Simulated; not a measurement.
# AgS: from a guess to a relaxed structure, part 3 of 4

The task: take a trial cell of AgS to zero force and stress.

DFT PBE, scalar-relativistic, plane waves, PAW. The steps go on from the part before.

### 6 Final relaxation

The end of the coarse run is made exact in the group found at a tolerance of 0.06 Å and reduced to its primitive cell.

input.yaml reads:

```yaml
crystal:
  lattice:
    - [1.7984735853, -5.9104047223, 0.0]
    - [1.7984735853, 5.9104047223, 0.0]
    - [0.0, 0.0, 3.6420438128]
  atoms:
    - { symbol: Ag, position: [0.3735955911, 0.6264044089, 0.25] }
    - { symbol: Ag, position: [0.6264044089, 0.3735955911, 0.75] }
    - { symbol: S, position: [0.1371913048, 0.8628086952, 0.25] }
    - { symbol: S, position: [0.8628086952, 0.1371913048, 0.75] }
basis:
  ecutwfc: 420
kpoints:
  mp_grid: { grid: [14, 14, 12] }
hamiltonian:
  xc: pbe
scf:
  occupations: { method: gaussian, width: 0.1 }
output:
  forces: true
  stress: true
  eigenvalues: true
relax:
  adjacent_minimum: "off"
  f_tol: 0.01
  max_steps: 80
  cell: { stress_tol: 0.05 }
```

Launch:

```bash
$ dft run input.yaml --threads 1 --pin off --max-ram 2048MiB --backend cpu --events-out ev --progress --plain --runs-dir out
```

Standard output:

```text
Warning: RAYON_NUM_THREADS=1 ignored (pool sized by the plan → 1); use --threads N
Engine: dft, aarch64-unknown-linux-gnu
Pseudopotentials: kind: paw
Pseudopotential: Ag, paw, valence charge 19, recommended cutoff 420 eV (normal), Ag.paw
Pseudopotential: S, paw, valence charge 6, recommended cutoff 420 eV (normal), S.paw
Functional definition: PBE
  parameter kappa = 0.804
  parameter beta = 0.06672455060314922
  exchange = pbe_x(kappa = kappa, mu = beta*pi^2/3)
  correlation = pbe_c(beta = beta)
Crystal: 4 atoms, lattice volume = 77.428 Å³
Basis set: ecut = 420 eV, 1493 PW (Γ), exchange–correlation on 90×90×50 points (8 copies of the dense FFT grid, shifted against one another)
Bands: 30, of which v1, the nominal top of the filled ones, is band 25 counted from 1 (24 counted from 0)
Symmetry: 8 space group operations
Space group: Cmcm (ITA 63), of the structure as read, at distance tolerance 4.3e-5 Å
k-points: 399 of 2352
Non-local potential: Ag, projectors of the file, l = 0: 3, l = 1: 2, l = 2: 2, l = 3: 1
Non-local potential: S, projectors of the file, l = 0: 2, l = 1: 2, l = 2: 2
PAW form: soft (Blöchl's): semilocal exchange-correlation on the pseudo side does not see the compensation charge
PAW one-centre angular grid: Ag, 590 points (default); XC on 64 Gauss nodes
PAW one-centre angular grid: S, 110 points (default); XC on 64 Gauss nodes
Initial density: superposition of atomic densities (neutral atoms: chi_scale 0, normalization atom), corrected by the library's trained network
Initial wavefunctions: pseudopotential atomic-orbital guess
Functional: x = pbe(κ = 0.804, μ = 0.2195149727645171), c = pbe(β = 0.06672455060314922)
SCF iter   1: F=—  HF=-16984.473952 eV  |F-HF|=—  |Δ(HF+E_count)|=         —  Δρ=3.47e-3  dr2=8.17e-3  ethr=1.77e-3  ⟨swp⟩=5.3  Hψ=46199  notcnv=0
preconditioner: auto → Kerker (q_TF=auto, 2.537 Å⁻¹)  [metal: Δε(μ)=0.001 eV  Ē_g=9.007 eV  σ=0.100 eV  W_gap=0.01  n_scr=26 (ndim 8)  ℏωp=24.6 eV  f_vac=0.000  D(μ)=3.89/eV (n_scr^D=38)]
SCF iter   2: F=—  HF=-16984.473611 eV  |F-HF|=—  |Δ(HF+E_count)|=   3.41e-4  Δρ=1.72e-3  dr2=1.93e-3  ethr=1.63e-5  ⟨swp⟩=1.8  Hψ=18253  notcnv=0
SCF iter   3: F=—  HF=-16984.473213 eV  |F-HF|=—  |Δ(HF+E_count)|=   3.98e-4  Δρ=4.29e-4  dr2=2.04e-4  ethr=3.86e-6  ⟨swp⟩=2.5  Hψ=19205  notcnv=0
SCF iter   4: F=—  HF=-16984.473180 eV  |F-HF|=—  |Δ(HF+E_count)|=   3.36e-5  Δρ=1.75e-4  dr2=2.30e-5  ethr=4.07e-7  ⟨swp⟩=2.5  Hψ=18407  notcnv=0
SCF iter   5: F=—  HF=-16984.473179 eV  |F-HF|=—  |Δ(HF+E_count)|=   6.19e-7  Δρ=4.15e-5  dr2=2.81e-6  ethr=4.60e-8  ⟨swp⟩=1.8  Hψ=17522  notcnv=0
SCF iter   6: F=—  HF=-16984.473179 eV  |F-HF|=—  |Δ(HF+E_count)|=   2.35e-7  Δρ=1.45e-5  dr2=2.23e-7  ethr=5.62e-9  ⟨swp⟩=2.0  Hψ=18439  notcnv=0
SCF iter   7: F=-16984.473179 eV  HF=-16984.473179 eV  |F-HF|=5.43e-9  |Δ(HF+E_count)|=   1.39e-7  Δρ=3.26e-6  dr2=1.70e-8  ethr=2.00e-10  ⟨swp⟩=5.6  Hψ=48189  notcnv=0
SCF 1 converged in 7 iterations: F = -16984.473179 eV  dr2 = 1.70e-8
relax step   1: F+E_penalty+E_count = -16984.47317927 eV  Δ(F+E_penalty+E_count) = +0.000e0 eV  max|allowed force component| = 8.204e-2 eV/Å  Δτ_max = 0.0000 Å  P = +0.043 GPa  Ω = 77.428 Å³  (7 SCF iters, dr2 threshold 1.00e-7 eV, accepted)
Crystal: 4 atoms, lattice volume = 78.328 Å³
Basis set: ecut = 420 eV, 1521 PW (Γ), exchange–correlation on 90×90×50 points (8 copies of the dense FFT grid, shifted against one another)
Initial density: handed on by an earlier stage of this run
Initial wavefunctions: those handed on with the density
iter 1 solved again at ethr=3.63e-6 eV; its pass at ethr=3.10e-3 eV (dr2=1.82e-3 eV) is discarded
SCF iter   1: F=—  HF=-16984.478239 eV  |F-HF|=—  |Δ(HF+E_count)|=         —  Δρ=2.42e-3  dr2=1.63e-3  ethr=3.63e-6  ⟨swp⟩=1.7  Hψ=58647  notcnv=0
preconditioner: auto → Kerker (q_TF=auto, 2.532 Å⁻¹)  [metal: Δε(μ)=0.004 eV  Ē_g=8.983 eV  σ=0.100 eV  W_gap=0.02  n_scr=26 (ndim 8)  ℏωp=24.5 eV  f_vac=0.000  D(μ)=3.78/eV (n_scr^D=38)]
SCF iter   2: F=—  HF=-16984.478038 eV  |F-HF|=—  |Δ(HF+E_count)|=   2.01e-4  Δρ=1.24e-3  dr2=6.35e-4  ethr=3.26e-6  ⟨swp⟩=1.0  Hψ=11970  notcnv=0
SCF iter   3: F=—  HF=-16984.477989 eV  |F-HF|=—  |Δ(HF+E_count)|=   5.00e-5  Δρ=2.29e-4  dr2=1.33e-4  ethr=1.27e-6  ⟨swp⟩=2.1  Hψ=21046  notcnv=0
SCF iter   4: F=—  HF=-16984.477950 eV  |F-HF|=—  |Δ(HF+E_count)|=   3.83e-5  Δρ=1.50e-4  dr2=3.49e-5  ethr=2.66e-7  ⟨swp⟩=2.2  Hψ=16722  notcnv=0
SCF iter   5: F=—  HF=-16984.477946 eV  |F-HF|=—  |Δ(HF+E_count)|=   4.32e-6  Δρ=5.45e-5  dr2=3.58e-6  ethr=6.99e-8  ⟨swp⟩=2.2  Hψ=17992  notcnv=0
SCF iter   6: F=-16984.477946 eV  HF=-16984.477946 eV  |F-HF|=4.25e-8  |Δ(HF+E_count)|=   4.30e-7  Δρ=1.13e-5  dr2=1.73e-7  ethr=8.00e-10  ⟨swp⟩=3.0  Hψ=44531  notcnv=0
SCF 2 converged in 6 iterations: F = -16984.477946 eV  dr2 = 1.73e-7
relax step   2: F+E_penalty+E_count = -16984.47794637 eV  Δ(F+E_penalty+E_count) = -4.767e-3 eV  max|allowed force component| = 5.473e-2 eV/Å  Δτ_max = 0.0416 Å  P = +0.028 GPa  Ω = 78.328 Å³  energy of the carried Pulay correction = -2.185e-4 eV  (6 SCF iters, dr2 threshold 4.00e-7 eV, accepted)
Crystal: 4 atoms, lattice volume = 81.214 Å³
Basis set: ecut = 420 eV, 1593 PW (Γ), exchange–correlation on 90×90×50 points (8 copies of the dense FFT grid, shifted against one another)
iter 1 solved again at ethr=8.29e-5 eV; its pass at ethr=3.10e-3 eV (dr2=4.15e-2 eV) is discarded
SCF iter   1: F=—  HF=-16984.496184 eV  |F-HF|=—  |Δ(HF+E_count)|=         —  Δρ=1.09e-2  dr2=4.18e-2  ethr=8.29e-5  ⟨swp⟩=1.0  Hψ=57921  notcnv=0
preconditioner: auto → Kerker (q_TF=auto, 2.516 Å⁻¹)  [metal: Δε(μ)=0.002 eV  Ē_g=8.956 eV  σ=0.100 eV  W_gap=0.01  n_scr=26 (ndim 8)  ℏωp=24.0 eV  f_vac=0.004  D(μ)=3.57/eV (n_scr^D=30)]
SCF iter   2: F=—  HF=-16984.491103 eV  |F-HF|=—  |Δ(HF+E_count)|=   5.08e-3  Δρ=5.74e-3  dr2=1.79e-2  ethr=8.29e-5  ⟨swp⟩=1.0  Hψ=11970  notcnv=0
SCF iter   3: F=—  HF=-16984.488999 eV  |F-HF|=—  |Δ(HF+E_count)|=   2.10e-3  Δρ=9.67e-4  dr2=2.61e-3  ethr=3.58e-5  ⟨swp⟩=2.9  Hψ=18678  notcnv=0
SCF iter   4: F=—  HF=-16984.488660 eV  |F-HF|=—  |Δ(HF+E_count)|=   3.39e-4  Δρ=5.25e-4  dr2=4.38e-4  ethr=5.23e-6  ⟨swp⟩=2.5  Hψ=17571  notcnv=0
SCF iter   5: F=—  HF=-16984.488648 eV  |F-HF|=—  |Δ(HF+E_count)|=   1.17e-5  Δρ=3.45e-4  dr2=1.18e-4  ethr=8.76e-7  ⟨swp⟩=2.2  Hψ=18133  notcnv=0
SCF iter   6: F=—  HF=-16984.488674 eV  |F-HF|=—  |Δ(HF+E_count)|=   2.56e-5  Δρ=9.21e-5  dr2=7.92e-6  ethr=2.35e-7  ⟨swp⟩=2.1  Hψ=18208  notcnv=0
SCF iter   7: F=—  HF=-16984.488677 eV  |F-HF|=—  |Δ(HF+E_count)|=   2.66e-6  Δρ=2.53e-5  dr2=4.92e-7  ethr=1.58e-8  ⟨swp⟩=2.1  Hψ=17482  notcnv=0
SCF iter   8: F=-16984.488677 eV  HF=-16984.488677 eV  |F-HF|=1.38e-8  |Δ(HF+E_count)|=   5.65e-7  Δρ=6.55e-6  dr2=3.09e-8  ethr=3.74e-10  ⟨swp⟩=5.1  Hψ=48274  notcnv=0
SCF 3 converged in 8 iterations: F = -16984.488677 eV  dr2 = 3.09e-8
relax step   3: F+E_penalty+E_count = -16984.48867722 eV  Δ(F+E_penalty+E_count) = -1.073e-2 eV  max|allowed force component| = 9.132e-2 eV/Å  Δτ_max = 0.1964 Å  P = -0.151 GPa  Ω = 81.214 Å³  energy of the carried Pulay correction = -9.023e-4 eV  (8 SCF iters, dr2 threshold 1.87e-7 eV, accepted)
[... from here on, the SCF cycles and remarks between the steps are left out ...]
relax step   4: F+E_penalty+E_count = -16984.50161744 eV  Δ(F+E_penalty+E_count) = -1.294e-2 eV  max|allowed force component| = 2.044e-2 eV/Å  Δτ_max = 0.0642 Å  P = +0.533 GPa  Ω = 82.973 Å³  energy of the carried Pulay correction = -1.307e-3 eV  (7 SCF iters, dr2 threshold 4.00e-7 eV, accepted)
relax step   5: F+E_penalty+E_count = -16984.50186239 eV  Δ(F+E_penalty+E_count) = -2.450e-4 eV  max|allowed force component| = 2.591e-2 eV/Å  Δτ_max = 0.0121 Å  P = -0.422 GPa  Ω = 84.084 Å³  energy of the carried Pulay correction = -1.558e-3 eV  (6 SCF iters, dr2 threshold 4.00e-7 eV, accepted)
relax step   6: F+E_penalty+E_count = -16984.50280535 eV  Δ(F+E_penalty+E_count) = -9.430e-4 eV  max|allowed force component| = 4.133e-3 eV/Å  Δτ_max = 0.0083 Å  P = +0.006 GPa  Ω = 83.243 Å³  energy of the carried Pulay correction = -1.368e-3 eV  (6 SCF iters, dr2 threshold 4.00e-7 eV, accepted)
relax step   7: F+E_penalty+E_count = -16984.50278360 eV  Δ(F+E_penalty+E_count) = +2.175e-5 eV  max|allowed force component| = 3.224e-3 eV/Å  Δτ_max = 0.0101 Å  P = +0.012 GPa  Ω = 83.386 Å³  energy of the carried Pulay correction = -1.401e-3 eV  (9 SCF iters, accepted)
relax step   8: F+E_penalty+E_count = -16984.50411554 eV  Δ(F+E_penalty+E_count) = -1.332e-3 eV  max|allowed force component| = 3.092e-3 eV/Å  Δτ_max = 0.0000 Å  P = +0.026 GPa  Ω = 83.386 Å³  stress off target by 5.42e-2 GPa  SCF on the basis re-selected at this cell (its energy is not comparable with the rows above)  (7 SCF iters)
relax step   9: F+E_penalty+E_count = -16984.50412552 eV  Δ(F+E_penalty+E_count) = -9.980e-6 eV  max|allowed force component| = 1.498e-3 eV/Å  Δτ_max = 0.0026 Å  P = +0.004 GPa  Ω = 83.528 Å³  energy of the carried Pulay correction = -2.743e-5 eV  (5 SCF iters, dr2 threshold 7.34e-9 eV, accepted)
relax step  10: F+E_penalty+E_count = -16984.50410602 eV  Δ(F+E_penalty+E_count) = +1.950e-5 eV  max|allowed force component| = 9.924e-4 eV/Å  Δτ_max = 0.0041 Å  P = -0.003 GPa  Ω = 83.736 Å³  energy of the carried Pulay correction = -6.767e-5 eV  (7 SCF iters, accepted)
iter 1 solved again at ethr=7.98e-8 eV; its pass at ethr=3.10e-3 eV (dr2=3.99e-5 eV) is discarded
SCF iter   1: F=—  HF=-16984.504137 eV  |F-HF|=—  |Δ(HF+E_count)|=         —  Δρ=1.01e-5  dr2=1.35e-8  ethr=7.98e-8  ⟨swp⟩=3.0  Hψ=76201  notcnv=0
SCF iter   2: F=—  HF=-16984.504174 eV  |F-HF|=—  |Δ(HF+E_count)|=   3.71e-5  Δρ=3.66e-6  dr2=7.11e-9  ethr=2.70e-11  ⟨swp⟩=3.0  Hψ=24955  notcnv=0
SCF iter   3: F=—  HF=-16984.504174 eV  |F-HF|=—  |Δ(HF+E_count)|=   2.35e-9  Δρ=7.01e-7  dr2=3.65e-10  ethr=1.42e-11  ⟨swp⟩=2.0  Hψ=21523  notcnv=0
SCF iter   4: F=—  HF=-16984.504174 eV  |F-HF|=—  |Δ(HF+E_count)|=  2.55e-10  Δρ=3.41e-7  dr2=1.34e-10  ethr=1.00e-12  ⟨swp⟩=2.0  Hψ=17981  notcnv=0
SCF iter   5: F=—  HF=-16984.504174 eV  |F-HF|=—  |Δ(HF+E_count)|=  1.46e-11  Δρ=2.29e-7  dr2=5.35e-11  ethr=1.00e-12  ⟨swp⟩=1.0  Hψ=11970  notcnv=0
SCF iter   6: F=-16984.504174 eV  HF=-16984.504174 eV  |F-HF|=7.28e-12  |Δ(HF+E_count)|=  7.28e-12  Δρ=7.87e-8  dr2=7.10e-12  ethr=1.00e-12  ⟨swp⟩=4.0  Hψ=38054  notcnv=0
SCF 11 converged in 6 iterations: F = -16984.504174 eV  dr2 = 7.10e-12
relax step  11: F+E_penalty+E_count = -16984.50417363 eV  Δ(F+E_penalty+E_count) = -6.760e-5 eV  max|allowed force component| = 1.001e-3 eV/Å  Δτ_max = 0.0000 Å  P = -0.004 GPa  Ω = 83.736 Å³  stress off target by 6.76e-3 GPa  SCF on the basis re-selected at this cell (its energy is not comparable with the rows above)  (6 SCF iters)
basis re-selected at this cell: Δ(F+E_penalty+E_count) = -6.760e-5 eV, ΔP = -0.001 GPa vs the last step (what re-selecting the basis moved, of the pressure what is left beyond the Pulay correction that the steps carried, after the strain that the cell walked since its last selection, with what the two solves' SCF thresholds leave and, on support functions, any second-order correction that the steps lacked; it is no measure of the basis error at this ecutwfc). This SCF's stress stands 6.76e-3 GPa from its target on what of the cell is left free (relax.cell.stress_tol is 5.00e-2 GPa) and its largest allowed force component is 1.00e-3 eV/Å (relax.f_tol is 1.00e-2 eV/Å): within both
SCF converged after 6 iterations
Free energy (F): -16984.504174 eV
Harris-Foulkes:  -16984.504174 eV  (|F-HF|=7.28e-12)
Internal energy: -16984.485640 eV  (E = F + TS)
E sigma→0 (E₀):  -16984.494907 eV
Entropy (-TS):   -0.018533 eV (-4.633 meV/atom)
Fermi energy:    8.785718 eV
--- Per-component energies (eV) ---
  E_band       = -730.817686
  E_kinetic    = 1262.925255
  E_local      = -6808.012101  (includes V_loc(G=0)·N_el)
  E_nonlocal   = 219.427978
  E_hartree    = 3034.120789
  E_xc         = -560.742362
  E_vxc        = -640.386283  (∫ρ·V_xc dr)
  E_paw        = -9004.891155  (= ΣΔE_a)
  E_vpaw       = -833.014532  (= ΣTr[D̂ρ^β])
  E_aug_tail   = 0.000627  (compensation charges beyond the density's cutoff)
  E_ewald      = -5127.314671
  E_smearing   = -0.018533  (= −TS)
  E_closure    = 0.000000  (closes the sum)
  Σ components = -16984.504174   (vs F -16984.504174, Δ=0.00e0)
--- Forces (eV/Å), atoms counted from 1 ---
  atom   1  Ag    -0.00000000     0.00066217     0.00000000
  atom   2  Ag     0.00000000    -0.00066217     0.00000000
  atom   3  S     -0.00000000    -0.00100108    -0.00000000
  atom   4  S      0.00000000     0.00100108     0.00000000
  max |Σ_I F_I| component: 1.39e-17 eV/Å
--- Stress (GPa, compression-positive) ---
       -0.006758      -0.000000      -0.000000
       -0.000000      -0.005325       0.000000
       -0.000000       0.000000       0.000377
  P = ⅓ Tr σ = -0.0039 GPa (-0.039 kbar)
--- Band table (eV; the first three rows and the last of 399) ---
  k-point 0: bands = ["-82.5134", "-82.5131", "-46.0516", "-46.0509", "-46.0497", "-46.0491", "-45.8879", "-45.8832", "-4.3134", "-3.7110", "4.3657", "4.6033", "4.6738", "4.8228", "4.9518", "5.1318", "5.1810", "5.3249", "5.3257", "5.3558", "5.4237", "7.0360", "7.2079", "7.7930", "7.8589", "8.6356", "11.0251", "12.0536", "16.7328", "17.2010"]
  k-point 1: bands = ["-82.5134", "-82.5131", "-46.0520", "-46.0509", "-46.0500", "-46.0490", "-45.8878", "-45.8832", "-4.2652", "-3.6752", "4.3412", "4.5882", "4.6046", "4.6638", "4.7785", "5.0254", "5.1678", "5.2028", "5.3715", "5.4090", "5.6857", "6.7959", "7.4571", "7.5896", "7.9778", "8.7306", "11.3929", "12.3469", "16.7070", "17.1522"]
  k-point 2: bands = ["-82.5133", "-82.5131", "-46.0528", "-46.0511", "-46.0507", "-46.0491", "-45.8875", "-45.8834", "-4.1264", "-3.5756", "4.1999", "4.3502", "4.3729", "4.4322", "4.5312", "4.8451", "5.1037", "5.2369", "5.3676", "5.4693", "6.0679", "6.4465", "7.1025", "8.0526", "8.4590", "8.8365", "12.1820", "13.0616", "16.5700", "16.8226"]
  k-point 398: bands = ["-82.5131", "-82.5131", "-46.0560", "-46.0560", "-46.0495", "-46.0495", "-45.8852", "-45.8852", "-3.2626", "-3.2626", "2.8287", "2.8287", "3.5821", "3.5821", "4.2329", "4.2329", "5.4189", "5.4189", "5.4667", "5.4667", "6.3599", "6.3599", "8.7584", "8.7584", "10.4031", "10.4031", "12.9884", "12.9884", "15.3721", "15.3721"]
--- Relaxed structure (9 steps of the walk, 9 accepted, 2 SCFs on fresh bases) ---
  F+E_penalty+E_count = -16984.50417363 eV   max|allowed force component| = 1.001e-3 eV/Å   (the final SCF, on the basis selected at the relaxed cell)
  cell:  # Å, volume = 83.7361 Å³
    - [1.7978470511042637, -6.45211790153361, 9.313004110197909e-19]
    - [1.7978470511042637, 6.45211790153361, 9.313004110197951e-19]
    - [1.8859531368913307e-18, 1.3165685906127255e-33, 3.6093382801293648]
  atoms:
    - { symbol: Ag, position: [0.3487922997787817, 0.6512077002212182, 0.25] }
    - { symbol: Ag, position: [0.6512077002212182, 0.3487922997787817, 0.7499999999999999] }
    - { symbol: S, position: [0.1353222760203069, 0.864677723979693, 0.25] }
    - { symbol: S, position: [0.864677723979693, 0.1353222760203069, 0.7499999999999999] }
```

Wall time 7.3 min (1 thread of Arm Neoverse V2, shared host); peak memory 0.92 GiB.

The steps of the relaxation:

```csv
step,E - E(step 1) (eV/cell),largest force component (eV/Å),pressure (GPa),volume (Å³)
1,0.0000,0.0820,0.04,77.43
2,-0.0048,0.0547,0.03,78.33
3,-0.0155,0.0913,-0.15,81.21
4,-0.0284,0.0204,0.53,82.97
5,-0.0287,0.0259,-0.42,84.08
6,-0.0296,0.0041,0.01,83.24
7,-0.0296,0.0032,0.01,83.39
8,-0.0309,0.0031,0.03,83.39
9,-0.0309,0.0015,0.00,83.53
10,-0.0309,0.0010,0.00,83.74
11,-0.0310,0.0010,0.00,83.74
```

Step 1 is the start. Steps 8, 11 each repeat the geometry before them on a plane-wave basis chosen anew, so the energy can jump there without any move.

Lengths and angles in the start's conventional setting:

|  | before | after | change |
| --- | --- | --- | --- |
| a (Å) | 3.597 | 3.596 | 0.0 % |
| b (Å) | 11.821 | 12.904 | +9.2 % |
| c (Å) | 3.642 | 3.609 | -0.9 % |
| volume (Å³/atom) | 19.36 | 20.93 | +8.1 % |
| shortest distance (Å) | 2.563 | 2.556 | -0.3 % |
| space group (0.01 Å) | Cmcm | Cmcm | same |

The end holds layers, chains or molecules that no bond joins, and this functional has no dispersion term, so the space between them comes out too large.

Forces and stress were held to the start's 8 operations: a distortion of lower symmetry was not tested.

(Continued in part 4 of 4.)
